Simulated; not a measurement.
**InAs: Zn on a In site**

Aim: put Zn on a In site into a supercell of InAs, relax it, and see where its spin, its levels and any extra charge sit.

The COD entry's cell or inner coordinates are ideal or old and differ from later refinements, so a difference from it is no clean test against experiment.

Program: an electronic-structure code. Level of theory: DFT PBE, scalar-relativistic, plane waves, PAW. These are calculated values, not measurements.

### 1 The structure to begin with

The structure is cubic, space group F-43m (No. 216). The conventional cell has a = 6.036 Å, b = 6.036 Å, c = 6.036 Å, α = 90.00°, β = 90.00°, γ = 90.00°. In (site symmetry -43m) has 4 As at 2.61 Å as nearest neighbours. Around As (site symmetry -43m) lie 4 In at 2.61 Å.

Structure file:

```cif
data_structure
_symmetry_space_group_name_H-M 'F-43m'
_symmetry_Int_Tables_number 216
_cell_length_a 6.0360
_cell_length_b 6.0360
_cell_length_c 6.0360
_cell_angle_alpha 90.000
_cell_angle_beta 90.000
_cell_angle_gamma 90.000
_cell_volume 219.91
loop_
_atom_site_label
_atom_site_type_symbol
_atom_site_symmetry_multiplicity
_atom_site_Wyckoff_symbol
_atom_site_fract_x
_atom_site_fract_y
_atom_site_fract_z
_atom_site_occupancy
In1 In 4 a 0.00000 0.00000 0.00000 1
As1 As 4 c 0.25000 0.75000 0.75000 1
```

The runs take a perfect supercell of 54 atoms; the defect goes to fractional position (0.000, 0.000, 0.000).

### 2 The perfect supercell

Input file input.yaml:

```yaml
crystal:
  lattice:
    - [0.0, 9.054, 9.054]
    - [9.054, 0.0, 9.054]
    - [9.054, 9.054, 0.0]
  atoms:
    - { symbol: In, position: [0.0, 0.0, 0.0] }
    - { symbol: In, position: [0.0, 0.0, 0.333333] }
    - { symbol: In, position: [0.0, 0.0, 0.666667] }
    - { symbol: In, position: [0.0, 0.333333, 0.0] }
    - { symbol: In, position: [0.0, 0.333333, 0.333333] }
    - { symbol: In, position: [0.0, 0.333333, 0.666667] }
    - { symbol: In, position: [0.0, 0.666667, 0.0] }
    - { symbol: In, position: [0.0, 0.666667, 0.333333] }
    - { symbol: In, position: [0.0, 0.666667, 0.666667] }
    - { symbol: In, position: [0.333333, 0.0, 0.0] }
    - { symbol: In, position: [0.333333, 0.0, 0.333333] }
    - { symbol: In, position: [0.333333, 0.0, 0.666667] }
    - { symbol: In, position: [0.333333, 0.333333, 0.0] }
    - { symbol: In, position: [0.333333, 0.333333, 0.333333] }
    - { symbol: In, position: [0.333333, 0.333333, 0.666667] }
    - { symbol: In, position: [0.333333, 0.666667, 0.0] }
    - { symbol: In, position: [0.333333, 0.666667, 0.333333] }
    - { symbol: In, position: [0.333333, 0.666667, 0.666667] }
    - { symbol: In, position: [0.666667, 0.0, 0.0] }
    - { symbol: In, position: [0.666667, 0.0, 0.333333] }
    - { symbol: In, position: [0.666667, 0.0, 0.666667] }
    - { symbol: In, position: [0.666667, 0.333333, 0.0] }
    - { symbol: In, position: [0.666667, 0.333333, 0.333333] }
    - { symbol: In, position: [0.666667, 0.333333, 0.666667] }
    - { symbol: In, position: [0.666667, 0.666667, 0.0] }
    - { symbol: In, position: [0.666667, 0.666667, 0.333333] }
    - { symbol: In, position: [0.666667, 0.666667, 0.666667] }
    - { symbol: As, position: [0.083333, 0.083333, 0.083333] }
    - { symbol: As, position: [0.083333, 0.083333, 0.416667] }
    - { symbol: As, position: [0.083333, 0.083333, 0.75] }
    - { symbol: As, position: [0.083333, 0.416667, 0.083333] }
    - { symbol: As, position: [0.083333, 0.416667, 0.416667] }
    - { symbol: As, position: [0.083333, 0.416667, 0.75] }
    - { symbol: As, position: [0.083333, 0.75, 0.083333] }
    - { symbol: As, position: [0.083333, 0.75, 0.416667] }
    - { symbol: As, position: [0.083333, 0.75, 0.75] }
    - { symbol: As, position: [0.416667, 0.083333, 0.083333] }
    - { symbol: As, position: [0.416667, 0.083333, 0.416667] }
    - { symbol: As, position: [0.416667, 0.083333, 0.75] }
    - { symbol: As, position: [0.416667, 0.416667, 0.083333] }
    - { symbol: As, position: [0.416667, 0.416667, 0.416667] }
    - { symbol: As, position: [0.416667, 0.416667, 0.75] }
    - { symbol: As, position: [0.416667, 0.75, 0.083333] }
    - { symbol: As, position: [0.416667, 0.75, 0.416667] }
    - { symbol: As, position: [0.416667, 0.75, 0.75] }
    - { symbol: As, position: [0.75, 0.083333, 0.083333] }
    - { symbol: As, position: [0.75, 0.083333, 0.416667] }
    - { symbol: As, position: [0.75, 0.083333, 0.75] }
    - { symbol: As, position: [0.75, 0.416667, 0.083333] }
    - { symbol: As, position: [0.75, 0.416667, 0.416667] }
    - { symbol: As, position: [0.75, 0.416667, 0.75] }
    - { symbol: As, position: [0.75, 0.75, 0.083333] }
    - { symbol: As, position: [0.75, 0.75, 0.416667] }
    - { symbol: As, position: [0.75, 0.75, 0.75] }
basis:
  ecutwfc: 420
  fft_grid_basis: typed
kpoints:
  mp_grid: { grid: [1, 1, 1] }
hamiltonian:
  xc: pbe
  pseudopotentials: { kind: paw }
scf:
  occupations: { method: gaussian, width: 0.05 }
output:
  forces: true
  stress: false
  eigenvalues: true
  bader: false
  write_density: true
  volumetric_format: npy
```

Command:

```
> dft run input.yaml --threads 8 --pin off --max-ram 16384MiB --backend cpu --events-out ev --progress --plain --runs-dir out
```

The program printed, cut to the lines that bear on the results:

```text
Warning: the atoms were moved onto the symmetric positions of the space group found under crystal.symmetry.tolerance 1.0e-5 (fractional; no operation is sought that the atoms, as they stand in a round, miss by more than twice it, and no atom is moved by as much as it), and the run uses [...]
Warning: RAYON_NUM_THREADS=8 ignored (pool sized by the plan → 8); use --threads N
[...]
Pseudopotentials: kind: paw
Pseudopotential: In, paw, valence charge 13, recommended cutoff 420 eV (normal), In.paw
Pseudopotential: As, paw, valence charge 15, recommended cutoff 420 eV (normal), As.paw
Functional definition: PBE
[...]
Crystal: 54 atoms, lattice volume = 1484.402 Å³
Basis set: ecut = 420 eV, 29003 PW (Γ), exchange–correlation on 180×180×180 points (8 copies of the dense FFT grid, shifted against one another)
[...]
SCF iter   7: F=-282256.794206 eV  HF=-282256.794206 eV  |F-HF|=3.33e-8  |Δ(HF+E_count)|=   3.14e-7  Δρ=1.22e-6  dr2=2.08e-8  ethr=1.32e-11  ⟨swp⟩=15.0  Hψ=2706  notcnv=0
[...]
SCF converged after 7 iterations
Free energy (F): -282256.794206 eV
[...]
E sigma→0 (E₀):  -282256.755640 eV
Entropy (-TS):   -0.077131 eV (-1.428 meV/atom)
Fermi energy:    8.037832 eV
[...]
--- Forces (eV/Å), atoms counted from 1 ---
  atom   1  In    -0.00000000     0.00000000    -0.00000000
  atom   2  In    -0.00000000     0.00000000    -0.00000000
  atom   3  In    -0.00000000    -0.00000000    -0.00000000
  atom   4  In     0.00000000     0.00000000    -0.00000000
  atom   5  In    -0.00000000     0.00000000    -0.00000000
  atom   6  In     0.00000000     0.00000000    -0.00000000
  atom   7  In    -0.00000000     0.00000000    -0.00000000
  atom   8  In    -0.00000000     0.00000000    -0.00000000
[...]
--- Band table (eV) ---
[...]
```

Run time: 16 s. Hardware: 8 threads of Arm Neoverse N1, shared host; peak memory 2.2 GiB.

### 3 Relaxing the defect cell


input.yaml: that of step 2 with these lines changed.

```diff
@@ -6,3 +6,3 @@
   atoms:
-    - { symbol: In, position: [0.0, 0.0, 0.0] }
+    - { symbol: Zn, position: [0.0026700082, -0.0074212232, 0.0026225606], spin: 0.5 }
     - { symbol: In, position: [0.0, 0.0, 0.333333] }
@@ -33,5 +33,5 @@
     - { symbol: In, position: [0.666667, 0.666667, 0.666667] }
-    - { symbol: As, position: [0.083333, 0.083333, 0.083333] }
+    - { symbol: As, position: [0.0828207645, 0.0821668401, 0.0857907051], spin: 0.5 }
     - { symbol: As, position: [0.083333, 0.083333, 0.416667] }
-    - { symbol: As, position: [0.083333, 0.083333, 0.75] }
+    - { symbol: As, position: [0.083104668, 0.0881744698, 0.7485908004], spin: 0.5 }
     - { symbol: As, position: [0.083333, 0.416667, 0.083333] }
@@ -39,3 +39,3 @@
     - { symbol: As, position: [0.083333, 0.416667, 0.75] }
-    - { symbol: As, position: [0.083333, 0.75, 0.083333] }
+    - { symbol: As, position: [0.0769998955, 0.7498420358, 0.0944424415], spin: 0.5 }
     - { symbol: As, position: [0.083333, 0.75, 0.416667] }
@@ -51,3 +51,3 @@
     - { symbol: As, position: [0.416667, 0.75, 0.75] }
-    - { symbol: As, position: [0.75, 0.083333, 0.083333] }
+    - { symbol: As, position: [0.7512179486, 0.0814048674, 0.0810753981], spin: 0.5 }
     - { symbol: As, position: [0.75, 0.083333, 0.416667] }
@@ -60,2 +60,4 @@
     - { symbol: As, position: [0.75, 0.75, 0.75] }
+magnetization:
+  spin_polarized: true
 basis:
@@ -73,5 +75,10 @@
   stress: false
-  eigenvalues: true
+  eigenvalues: false
   bader: false
-  write_density: true
+  write_density: false
   volumetric_format: npy
+  populations: true
+relax:
+  adjacent_minimum: "off"
+  max_steps: 25
+  f_tol: 0.05
```

Command:

```
> dft run input.yaml --threads 8 --pin off --max-ram 16384MiB --backend cpu --events-out ev --progress --plain --runs-dir out
```

The program printed:

```text
settings of this run that can trade accuracy for cost: output.eigenvalues: false. Do not mix this run's numbers with those of runs without the same settings; the input reference describes each key
Warning: RAYON_NUM_THREADS=8 ignored (pool sized by the plan → 8); use --threads N
Engine: dft, aarch64-unknown-linux-gnu
[... 1 set-up line as earlier in the session ...]
Pseudopotential: Zn, paw, valence charge 12, recommended cutoff 420 eV (normal), Zn.paw
[... 3 set-up lines as earlier in the session ...]
  parameter kappa = 0.804
  parameter beta = 0.06672455060314922
  exchange = pbe_x(kappa = kappa, mu = beta*pi^2/3)
  correlation = pbe_c(beta = beta)
Crystal: 54 atoms, lattice volume = 1484.402 Å³
Basis set: ecut = 420 eV, 29003 PW (Γ), exchange–correlation on 180×180×180 points (8 copies of the dense FFT grid, shifted against one another)
Bands: 455, of which v1, the nominal top of the filled ones, is band 378 counted from 1 (377 counted from 0)
Symmetry: 1 space group operations
Space group: P1 (ITA 1), of the structure as read, at distance tolerance 1.1e-4 Å
Magnetic group: BNS 1.1 (UNI 1), of the structure as read, at distance tolerance 1.1e-4 Å
k-points: 1
Non-local potential: Zn, projectors of the file, l = 0: 2, l = 1: 2, l = 2: 3, l = 3: 1
Non-local potential: In, projectors of the file, l = 0: 2, l = 1: 2, l = 2: 2, l = 3: 2
Non-local potential: As, projectors of the file, l = 0: 2, l = 1: 2, l = 2: 3, l = 3: 1
PAW form: soft (Blöchl's): semilocal exchange-correlation on the pseudo side does not see the compensation charge
PAW one-centre angular grid: Zn, 590 points (default); XC on 64 Gauss nodes
PAW one-centre angular grid: In, 590 points (default); XC on 64 Gauss nodes
PAW one-centre angular grid: As, 590 points (default); XC on 64 Gauss nodes
Initial density: superposition of atomic densities (chi_scale 0.1, normalization cell)
Starting moments: Σ|m| = 2.5 μB on 5 of 54 sites
Initial wavefunctions: pseudopotential atomic-orbital guess
Functional: x = pbe(κ = 0.804, μ = 0.2195149727645171), c = pbe(β = 0.06672455060314922)
SCF iter   1: F=—  HF=-279985.735842 eV  |F-HF|=—  |Δ(HF+E_count)|=         —  Δρ=2.16e-2 (↑2.16e-2 ↓2.08e-2)  dr2=3.28e1  dr2_m=1.65e0  M=0.873 μB ∫|m|=0.930 μB  β_m=0.30  ethr=3.10e-3  ⟨swp⟩=7.0  Hψ=3792  notcnv=0  defer=1
preconditioner: auto → Kerker (q_TF=auto, 2.438 Å⁻¹)  [metal: Δε(μ)=0.061 eV  Ē_g=13.384 eV  σ=0.050 eV  W_gap=0.49  n_scr=338 (ndim 8)  ℏωp=21.2 eV  f_vac=0.008  D(μ)=39.54/eV (n_scr^D=282)]
spin=Collinear: Kerker preconditioning applied to the charge; magnetization (m = ρ↑ − ρ↓) channel mixes plain (no charge-response kernel on spin).
SCF iter   2: F=—  HF=-279981.566826 eV  |F-HF|=—  |Δ(HF+E_count)|=    4.17e0  Δρ=1.59e-2 (↑1.59e-2 ↓1.55e-2)  dr2=1.79e1  dr2_m=8.20e-1  M=1.249 μB ∫|m|=1.275 μB  β_m=0.30  ethr=3.10e-3  ⟨swp⟩=1.5  Hψ=1055  notcnv=0  defer=120
SCF iter   3: F=—  HF=-279977.485462 eV  |F-HF|=—  |Δ(HF+E_count)|=    4.08e0  Δρ=7.28e-3 (↑6.48e-3 ↓7.28e-3)  dr2=1.21e0  dr2_m=4.15e-1  M=1.110 μB ∫|m|=1.138 μB  β_m=0.30  ethr=2.37e-3  ⟨swp⟩=2.0  Hψ=1111  notcnv=0  defer=136
SCF iter   4: F=—  HF=-279977.338721 eV  |F-HF|=—  |Δ(HF+E_count)|=   1.47e-1  Δρ=4.72e-3 (↑4.35e-3 ↓4.72e-3)  dr2=4.56e-1  dr2_m=2.07e-1  M=1.087 μB ∫|m|=1.131 μB  β_m=0.30  ethr=1.60e-4  ⟨swp⟩=2.0  Hψ=1768  notcnv=0  defer=136
SCF iter   5: F=—  HF=-279977.452971 eV  |F-HF|=—  |Δ(HF+E_count)|=   1.14e-1  Δρ=3.29e-3 (↑3.10e-3 ↓3.29e-3)  dr2=1.40e-1  dr2_m=1.03e-1  M=1.067 μB ∫|m|=1.114 μB  β_m=0.30  ethr=6.04e-5  ⟨swp⟩=2.0  Hψ=1278  notcnv=0  defer=136
SCF iter   6: F=—  HF=-279977.519620 eV  |F-HF|=—  |Δ(HF+E_count)|=   6.66e-2  Δρ=2.13e-3 (↑2.06e-3 ↓2.13e-3)  dr2=3.65e-2  dr2_m=5.18e-2  M=1.054 μB ∫|m|=1.104 μB  β_m=0.30  ethr=1.86e-5  ⟨swp⟩=2.0  Hψ=1548  notcnv=0  defer=136
[... 130 lines left out ...]
    - { symbol: As, position: [0.07845975308092107, 0.07821324646577102, 0.07867425006648633] }
    - { symbol: As, position: [0.08273377884728776, 0.08272548019016406, 0.4173896536086626] }
    - { symbol: As, position: [0.07835675008601242, 0.07863243659617106, 0.7649480415179094] }
    - { symbol: As, position: [0.08273226182123741, 0.41687668017450463, 0.08297053957534287] }
    - { symbol: As, position: [0.08273043695366583, 0.4167023352085499, 0.41780715478857994] }
    - { symbol: As, position: [0.08269963200104438, 0.41652489926902125, 0.7505761046686505] }
    - { symbol: As, position: [0.0781785047664203, 0.7638560105900196, 0.07971490294909567] }
    - { symbol: As, position: [0.08263665046023266, 0.7504305155743909, 0.41680068943354903] }
    - { symbol: As, position: [0.08256425844468712, 0.7506366590279496, 0.7508868102217998] }
    - { symbol: As, position: [0.41715546531303627, 0.0827802868253609, 0.08300079219360124] }
    - { symbol: As, position: [0.4171139770822393, 0.08270529870476248, 0.41740014245783597] }
    - { symbol: As, position: [0.4162836889134622, 0.08289269207789646, 0.7505414410096907] }
    - { symbol: As, position: [0.4174039112132423, 0.41685878427808065, 0.08300708814826058] }
    - { symbol: As, position: [0.41654031516963824, 0.41660797374017816, 0.41671146380984564] }
    - { symbol: As, position: [0.4165478509627541, 0.4166705658864203, 0.7502274400329292] }
    - { symbol: As, position: [0.4159744012356169, 0.7505355363476701, 0.08311069685214634] }
    - { symbol: As, position: [0.4165153715630173, 0.7501161802457655, 0.41686345104189493] }
    - { symbol: As, position: [0.41601130162618005, 0.7505054548824713, 0.7509237071185673] }
    - { symbol: As, position: [0.7648877853191952, 0.07818470598531546, 0.07840201986640938] }
    - { symbol: As, position: [0.750346819963785, 0.08274415028802362, 0.4164280201906018] }
    - { symbol: As, position: [0.7503856522592236, 0.08290681262866645, 0.750485526649928] }
    - { symbol: As, position: [0.7503503367846245, 0.41636444417807245, 0.08290949393248792] }
    - { symbol: As, position: [0.750166589581777, 0.41659933422230655, 0.4166612064061864] }
    - { symbol: As, position: [0.7501887242561953, 0.41650482887010165, 0.7505665258361348] }
    - { symbol: As, position: [0.7503453135809073, 0.7504718665280554, 0.08306305907944711] }
    - { symbol: As, position: [0.750196586209435, 0.7505248262437539, 0.4165869525439907] }
    - { symbol: As, position: [0.7498399721432657, 0.7500796655726242, 0.7502325915934246] }
--- Löwdin populations: 54 sites ---
  site symbol       q [e]    m [muB]
     0     Zn     10.7538     0.0000
     1     In     12.6659    -0.0000
     2     In     12.6659    -0.0000
     3     In     12.6659    -0.0000
     4     In     12.6706    -0.0000
     5     In     12.6656    -0.0000
     6     In     12.6660    -0.0000
     7     In     12.6657    -0.0000
     8     In     12.6665     0.0000
     9     In     12.6660    -0.0000
    10     In     12.6707    -0.0000
    11     In     12.6660    -0.0000
    12     In     12.6707    -0.0000
    13     In     12.6706    -0.0000
    14     In     12.6700    -0.0000
    15     In     12.6660    -0.0000
    16     In     12.6702    -0.0000
    17     In     12.6701    -0.0000
    18     In     12.6660    -0.0000
    19     In     12.6659    -0.0000
    20     In     12.6665     0.0000
    21     In     12.6660    -0.0000
    22     In     12.6702    -0.0000
    23     In     12.6701    -0.0000
    24     In     12.6667     0.0000
    25     In     12.6702    -0.0000
    26     In     12.6666     0.0000
    27     As     15.5076     0.0005
    28     As     15.2910     0.0004
    29     As     15.5089     0.0005
    30     As     15.2910     0.0004
    31     As     15.2910     0.0004
    32     As     15.2904     0.0004
    33     As     15.5092     0.0005
    34     As     15.2902     0.0004
    35     As     15.2902     0.0004
    36     As     15.2909     0.0004
    37     As     15.2910     0.0004
    38     As     15.2902     0.0004
    39     As     15.2910     0.0004
    40     As     15.2925     0.0004
    41     As     15.2926     0.0003
    42     As     15.2901     0.0004
    43     As     15.2924     0.0004
    44     As     15.2902     0.0004
    45     As     15.5074     0.0005
    46     As     15.2902     0.0004
    47     As     15.2902     0.0004
    48     As     15.2903     0.0004
    49     As     15.2925     0.0004
    50     As     15.2904     0.0004
    51     As     15.2901     0.0004
    52     As     15.2902     0.0004
    53     As     15.2896     0.0004
  spilling = 0.001542 (of n_electrons = 755.000000)
settings of this run that can trade accuracy for cost: output.eigenvalues: false. Do not mix this run's numbers with those of runs without the same settings; the input reference describes each key
```

It took 2.5 min on 8 threads of Arm Neoverse N1, shared host; peak memory 3.8 GiB.

```
step  energy from step 1 (eV)  largest force component (eV/Å)
   1                    0.000                           1.067
   2                   -0.425                           0.304
   3                   -0.444                           0.018
   4                   -0.444                           0.019
```

[end of part 1 of 3]
